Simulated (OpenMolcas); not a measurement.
**Sm³⁺ among point charges: CASSCF levels and susceptibility**

How does a field of 6 point charges split the states of Sm³⁺, and what χT follows?

Method: state-averaged CASSCF, spin-orbit coupling by RASSI with atomic mean-field integrals. Code: OpenMolcas 26.06.

## (1) The atom as given

| Quantity | Value |
| --- | --- |
| Species | Sm³⁺ (samarium, Z = 62, 59 electrons) |
| Basis | ANO-RCC-VDZP [7s6p4d2f1g], 68 functions |
| Scalar Hamiltonian | DKH2, point nucleus |
| Inactive shells | 1s 2s 2p 3s 3p 3d 4s 4p 4d 5s 5p |
| Active space | 5 electrons in 7 orbitals (4f) |
| Some configurations of this space | 4f5 |
| Orbitals | optimised for the highest spin of each parity, averaged over all roots |

Outer shells as boxes (Hund's rule):

4f5
```
4f [↑ ][↑ ][↑ ][↑ ][↑ ][  ][  ]
```

The ion sits among 6 point charges of -1 e arranged as an octahedron (Oh), 3.22 Å from the ion.

Each step is its own input file, run in one work folder so that later steps find the files of earlier ones. Labels, J, g values, rates, χT and fits are worked out afterwards by a script from the matrices that RASSI stores. The input lists half of the charges; inversion (Group=XYZ) makes the rest.

## (2) One- and two-electron integrals

The input, a.inp:

```
&GATEWAY
Coord
1

Sm 0.0 0.0 0.0
Basis=ANO-RCC-VDZP
Group=XYZ
NoMove
AngMom=0.0 0.0 0.0
AMFI
XField
3 Angstrom 0
3.220000 0.000000 0.000000 -1.000000
0.000000 3.220000 0.000000 -1.000000
0.000000 0.000000 3.220000 -1.000000
&SEWARD
```

Run with:

```console
$ OMP_NUM_THREADS=1 MOLCAS_MEM=2252 MOLCAS_PROJECT=a pymolcas a.inp > a.log
```

Standard output:

```text
Basis set label: SM.ANO-RCC...7S6P4D2F1G.

      Electronic valence basis set:
      ------------------
      Associated Effective Charge  62.000000 au
      Associated Actual Charge     62.000000 au
      Nuclear Model: Point charge

      Shell  nPrim  nBasis  Cartesian Spherical Contaminant
         s      25       7        X
         p      22       6        X
         d      15       4                 X
         f      11       2                 X
         g       4       1                 X
                  Relativistic Douglas-Kroll-Hess integrals:
                    - DKH order of Hamiltonian: 2
                    - DKH order of Properties : 0
                  Atomic mean-field integrals
```

## (3) Reference wave functions, sextets of odd parity, 21 roots

The input, a.inp:

```
&RASSCF
FileOrb=start.orb
Symmetry=2
Spin=6
nActEl=5 0 0
Inactive=15 12
Ras2=0 7
CIRoot=21 21 1
SDav=21
CIMx=300
Iter=120 100
PrWF=0.3
OrbListing=Nothing
MaxOrb=0
>>> COPY $Project.JobIph JOB001
```

Run with:

```console
$ OMP_NUM_THREADS=1 MOLCAS_MEM=2252 MOLCAS_PROJECT=a pymolcas a.inp > a.log
```

start.orb holds the contracted functions of the basis, ordered by shell, or the orbitals of the step before.

Standard output, cut to the lines that bear on the results:

```text
[...]
      Number of active orbitals                  7
[...]
      Spin quantum number                      2.5
[...]
      Active orbitals                            0   7
[...]
      Number of CSFs                            21
      Number of root(s) required                21
[...]
      Convergence after 10 iterations
[...]
      Natural orbitals and occupation numbers for root  1
      sym 2:   1.000000   0.953407   0.953407   0.368409   0.678185   0.678185   0.368409
      Natural orbitals and occupation numbers for root  2
      sym 2:   0.678184   0.953409   0.368407   1.000000   0.678184   0.953409   0.368407
      Natural orbitals and occupation numbers for root  3
      sym 2:   0.366831   0.951944   0.681225   0.366831   0.951944   0.681225   1.000000
::    RASSCF root number  1 Total energy: -10420.06028668
::    RASSCF root number  2 Total energy: -10420.06028668
::    RASSCF root number  3 Total energy: -10420.06028668
[...]
::    RASSCF root number 18 Total energy: -10420.02945954
::    RASSCF root number 19 Total energy: -10419.91704492
::    RASSCF root number 20 Total energy: -10419.91704492
::    RASSCF root number 21 Total energy: -10419.91704492
```

## (4) CASSCF: quartets of odd parity, 162 roots

The input, a.inp:

```
&RASSCF
FileOrb=start.orb
Symmetry=2
Spin=4
nActEl=5 0 0
Inactive=15 12
Ras2=0 7
CIRoot=162 162 1
SDav=224
CIMx=300
Iter=120 100
PrWF=0.3
OrbListing=Nothing
MaxOrb=0
CIOnly
>>> COPY $Project.JobIph JOB002
```

Standard output, cut to the lines that bear on the results:

```text
[...]
      Number of active orbitals                  7
[...]
      Spin quantum number                      1.5
[...]
      Active orbitals                            0   7
[...]
      Number of CSFs                           224
      Number of root(s) required               162
[...]
      Natural orbitals and occupation numbers for root  1
      sym 2:   0.605568   0.941518   0.747260   0.605568   0.747260   0.747260   0.605568
      Natural orbitals and occupation numbers for root  2
      sym 2:   0.614371   0.921881   0.751537   0.565315   0.688049   0.858814   0.600033
      Natural orbitals and occupation numbers for root  3
      sym 2:   0.569873   0.925551   0.766951   0.595514   0.853318   0.679154   0.609639
::    RASSCF root number  1 Total energy: -10419.95817236
::    RASSCF root number  2 Total energy: -10419.95814361
::    RASSCF root number  3 Total energy: -10419.95814361
[...]
::    RASSCF root number 27 Total energy: -10419.95650593
::    RASSCF root number 28 Total energy: -10419.95645033
::    RASSCF root number 29 Total energy: -10419.95641260
::    RASSCF root number 30 Total energy: -10419.95641260
```

CIOnly: the orbitals of an earlier block are kept, and only the CI is solved.

## (5) Reference wave functions, doublets of odd parity, 162 roots

The input, a.inp:

```
&RASSCF
FileOrb=start.orb
Symmetry=2
Spin=2
nActEl=5 0 0
Inactive=15 12
Ras2=0 7
CIRoot=162 162 1
SDav=490
CIMx=300
Iter=120 100
PrWF=0.3
OrbListing=Nothing
MaxOrb=0
CIOnly
>>> COPY $Project.JobIph JOB003
```

Run with:

```console
$ OMP_NUM_THREADS=1 MOLCAS_MEM=2252 MOLCAS_PROJECT=a pymolcas a.inp > a.log
```

Standard output, cut to the lines that bear on the results:

```text
[...]
      Number of active orbitals                  7
[...]
      Spin quantum number                      0.5
[...]
      Active orbitals                            0   7
[...]
      Number of CSFs                           490
      Number of root(s) required               162
[...]
      Natural orbitals and occupation numbers for root  1
      sym 2:   0.758913   0.959490   0.628041   0.481779   0.822197   0.746827   0.602753
      Natural orbitals and occupation numbers for root  2
      sym 2:   0.492112   0.955160   0.802917   0.614300   0.695355   0.660939   0.779217
      Natural orbitals and occupation numbers for root  3
      sym 2:   0.828191   0.960573   0.721883   0.478131   0.748960   0.602126   0.660136
::    RASSCF root number  1 Total energy: -10419.90692171
::    RASSCF root number  2 Total energy: -10419.90692171
::    RASSCF root number  3 Total energy: -10419.90692171
[...]
::    RASSCF root number 27 Total energy: -10419.89975366
::    RASSCF root number 28 Total energy: -10419.89975366
::    RASSCF root number 29 Total energy: -10419.89975366
::    RASSCF root number 30 Total energy: -10419.89973633
```

CIOnly: the orbitals of an earlier block are kept, and only the CI is solved.

## (6) State interaction with spin-orbit coupling

The input, a.inp:

```
&RASSI
NrOfJobIphs=3 21 108 41
1 2 3 4 5 6 7 8 9 10 11 12 13 14 15 16 17 18 19 20 21
1 2 3 4 5 6 7 8 9 10 11 12 13 14 15 16 17 18 19 20 21 22 23 24 25 26 27
28 29 30 31 32 33 34 35 36 37 38 39 40 41 42 43 44 45 46 47 48 49 50 51
52 53 54 55 56 57 58 59 60 61 62 63 64 65 66 67 68 69 70 71 72 73 74 75
76 77 78 79 80 81 82 83 84 85 86 87 88 89 90 91 92 93 94 95 96 97 98 99
100 101 102 103 104 105 106 107 108
1 2 3 4 5 6 7 8 9 10 11 12 13 14 15 16 17 18 19 20 21 22 23 24 25 26 27
28 29 30 31 32 33 34 35 36 37 38 39 40 41
IphNames
JOB001
JOB002
JOB003
EJob
SpinOrbit
DIPRint=1.0
SOCoupling=1000.0
Subsets=2
Property=9
'ANGMOM' 1 'ANGMOM' 2 'ANGMOM' 3 'MLTPL  1' 1 'MLTPL  1' 2 'MLTPL  1' 3
'AMFI' 1 'AMFI' 2 'AMFI' 3
SOProperty=3
'ANGMOM' 1 'ANGMOM' 2 'ANGMOM' 3
```

Standard output, cut to the lines that bear on the results:

```text
SPIN-FREE ENERGIES:
  (Shifted by EMIN (a.u.) =     -10420.0602866814)
 SF State       Relative EMIN(au)   Rel lowest level(eV)    D:o, cm**(-1)      L_eff
     1             0.0000000000        0.0000000000              0.0000         5.0
     2             0.0000000000        0.0000000000              0.0000         5.0
     3             0.0000000000        0.0000000000              0.0000         5.0
     4             0.0000352223        0.0009584464              7.7304         5.0
     5             0.0000352223        0.0009584464              7.7304         5.0
     6             0.0001823429        0.0049618026             40.0196         5.0
     7             0.0001823429        0.0049618026             40.0196         5.0
     8             0.0001823429        0.0049618026             40.0196         5.0
     9             0.0002613296        0.0071111404             57.3552         5.0
    10             0.0002613296        0.0071111404             57.3552         5.0
[...]
Eigenvalues of complex Hamiltonian:
   -----------------------------------
  (Shifted by EMIN (a.u.) =     -10420.0602866814)
 SO State       Relative EMIN(au)   Rel lowest level(eV)    D:o, cm**(-1)     J-value
     1            -0.0206432573        0.0000000000              0.0000         2.0
     2            -0.0206432573        0.0000000000              0.0000         2.0
     3            -0.0205564705        0.0023615904             19.0475         1.8
     4            -0.0205564704        0.0023615915             19.0475         2.2
     5            -0.0205564705        0.0023615904             19.0475         1.8
     6            -0.0205564704        0.0023615915             19.0475         2.2
     7            -0.0156724823        0.1352616776           1090.9590         2.8
     8            -0.0156724823        0.1352616776           1090.9590         2.8
     9            -0.0156464134        0.1359710482           1096.6805         2.7
    10            -0.0156464134        0.1359710486           1096.6805         2.9
    11            -0.0156464134        0.1359710486           1096.6805         2.9
[...]
```

These steps: 2.3 min of run time, 1 thread of Intel Xeon Platinum 8488C (Sapphire Rapids), shared host.

Spin-free states, with their symmetry labels:

| state | degeneracy | E (cm-1) | free-ion L (%) |
| --- | --- | --- | --- |
| 6T1 | 3 | 0 | H (100) |
| 6E | 2 | 8 | H (100) |
| 6T2 | 3 | 40 | H (100) |
| 6T1 | 3 | 57 | H (100) |
| 6A2 | 1 | 6747 | F (100) |
| 6T2 | 3 | 6756 | F (100) |
| 6T1 | 3 | 6766 | F (100) |
| 4A1 | 1 | 22412 | I (100) |
| 4T1 | 3 | 22418 | I (100) |
| 4T2 | 3 | 22425 | I (99) |
| 4A2 | 1 | 22455 | I (99) |
| 4T2 | 3 | 22465 | I (100) |
| 4E | 2 | 22468 | I (100) |
| 4A2 | 1 | 22687 | F (99) |
| 4T2 | 3 | 22703 | F (99) |
| 4T1 | 3 | 22714 | F (100) |
| 4A2 | 1 | 22769 | M (100) |
| 4T2 | 3 | 22773 | M (100) |
| 4T1 | 3 | 22777 | M (100) |
| 4A1 | 1 | 22789 | M (100) |
| 4T1 | 3 | 22798 | M (100) |
| 4E | 2 | 22800 | M (100) |
| 4T2 | 3 | 22837 | M (100) |
| 4T1 | 3 | 22838 | M (100) |

With spin-orbit coupling:

| E (cm-1) | Degeneracy | Label | 2S+1 | J | abs mJ (%) | g |
| --- | --- | --- | --- | --- | --- | --- |
| 0.0 | 2 | Γ7 | 6 | 2.50 | 3/2 (83) | 0.43 0.43 0.43 |
| 19.0 | 4 | Γ8 | 6 | 2.50 | 1/2 (50) |  |
| 1091 | 2 | Γ6 | 6 | 3.50 | 1/2 (58) | 1.96 1.96 1.96 |
| 1097 | 4 | Γ8 | 6 | 3.50 | 3/2 (37) |  |
| 1101 | 2 | Γ7 | 6 | 3.50 | 5/2 (75) | 2.42 2.42 2.42 |
| 2386 | 2 | Γ6 | 6 | 4.50 | 1/2 (58) | 3.95 3.95 3.95 |
| 2391 | 4 | Γ8 | 6 | 4.50 | 3/2 (40) |  |
| 2397 | 4 | Γ8 | 6 | 4.50 | 7/2 (44) |  |
| 3839 | 4 | Γ8 | 6 | 5.50 | 1/2 (36) |  |
| 3840 | 4 | Γ8 | 6 | 5.50 | 5/2 (38) |  |
| 3840 | 2 | Γ7 | 6 | 5.50 | 3/2 (46) | 4.41 4.41 4.41 |
| 3840 | 2 | Γ6 | 6 | 5.50 | 7/2 (73) | 4.39 4.39 4.39 |
| 5378 | 2 | Γ6 | 6 | 6.50 | 9/2 (69) | 6.38 6.38 6.38 |
| 5380 | 4 | Γ8 | 6 | 6.50 | 7/2 (35) |  |
| 5383 | 2 | Γ7 | 6 | 6.50 | 5/2 (48) | 3.17 3.17 3.17 |
| 5392 | 2 | Γ7 | 6 | 6.50 | 3/2 (50) | 4.03 4.03 4.03 |
| 5393 | 4 | Γ8 | 6 | 6.50 | 1/2 (42) |  |
| 6978 | 4 | Γ8 | 6 | 7.50 | 11/2 (41) |  |
| 6987 | 4 | Γ8 | 6 | 7.50 | 7/2 (37) |  |
| 6998 | 2 | Γ7 | 6 | 7.50 | 13/2 (40) | 7.53 7.53 7.53 |
| 7019 | 4 | Γ8 | 6 | 7.50 | 15/2 (33) |  |
| 7021 | 2 | Γ6 | 6 | 7.50 | 1/2 (52) | 6.65 6.65 6.65 |
| 8160 | 2 | Γ6 | 6 | 0.50 | 1/2 (100) | 0.65 0.65 0.65 |
| 8452 | 4 | Γ8 | 6 | 1.50 | 1/2 (50) |  |

The table of states holds 24 of 67 computed; the rest, higher up, is left out. Principal g values are given for doublets only; a zero marks a field direction without first-order Zeeman splitting.

Powder χT (cm³ K/mol): 0.03 at 2 K, 0.05 at 5 K, 0.07 at 10 K, 0.10 at 20 K, 0.13 at 50 K, 0.16 at 100 K, 0.20 at 150 K, 0.23 at 200 K, 0.27 at 250 K, 0.31 at 300 K.

Stevens parameters of the J = 5/2 multiplet, 19 cm⁻¹ wide (cm⁻¹): B40 = 5.290e-02, B44 = 2.646e-01.

Orbitals of the lowest block (energies include the constant potential of the surroundings):

| shell | space | energy (hartree) | mean occupation | ⟨r²⟩ (bohr²) |
| --- | --- | --- | --- | --- |
| 1s | inactive | -1727.7561 | 2.000 | 0.000671 |
| 2s | inactive | -286.8904 | 2.000 | 0.0110 |
| 2p | inactive | -256.2301 | 6.000 | 0.00886 |
| 3s | inactive | -64.8369 | 2.000 | 0.0737 |
| 3p | inactive | -54.9879 | 6.000 | 0.0737 |
| 3d | inactive | -41.4045 | 10.000 | 0.0625 |
| 4s | inactive | -13.8449 | 2.000 | 0.378 |
| 4p | inactive | -10.4908 | 6.000 | 0.425 |
| 4d | inactive | -5.6079 | 10.000 | 0.520 |
| 4f | RAS2 |  | 5.000 | 0.947 |
| 5s | inactive | -2.0149 | 2.000 | 2.22 |
| 5p | inactive | -1.0771 | 6.000 | 2.90 |

## (7) Summary of results

| quantity | value |
| --- | --- |
| method | CASSCF |
| spin-free ground state | 6T1, 3-fold in its orbital part |
| first state of the same spin within the active space | 6E at 7.73 cm⁻¹ |
| lowest level | 2-fold Γ7, g = 0.43, 0.43, 0.43 |
| next level | 19.0 cm⁻¹ |
| χT at 300 K | 0.31 cm³ K/mol |
| effective moment at 300 K | 1.56 μB |

In words: The spin-free ground state (6T1) comes to 100 % from free-ion H terms and keeps the highest spin of the shell. The quartets, doublets rest on orbitals optimised for another spin in at least one step, which raises them against the optimised states. Not all states of the active space went into the spin-orbit step. High states of lower spin are left out of the spin-orbit mixing, and CASSCF puts spin-flip levels too high. This is an electrostatic model: the charges have no orbitals.
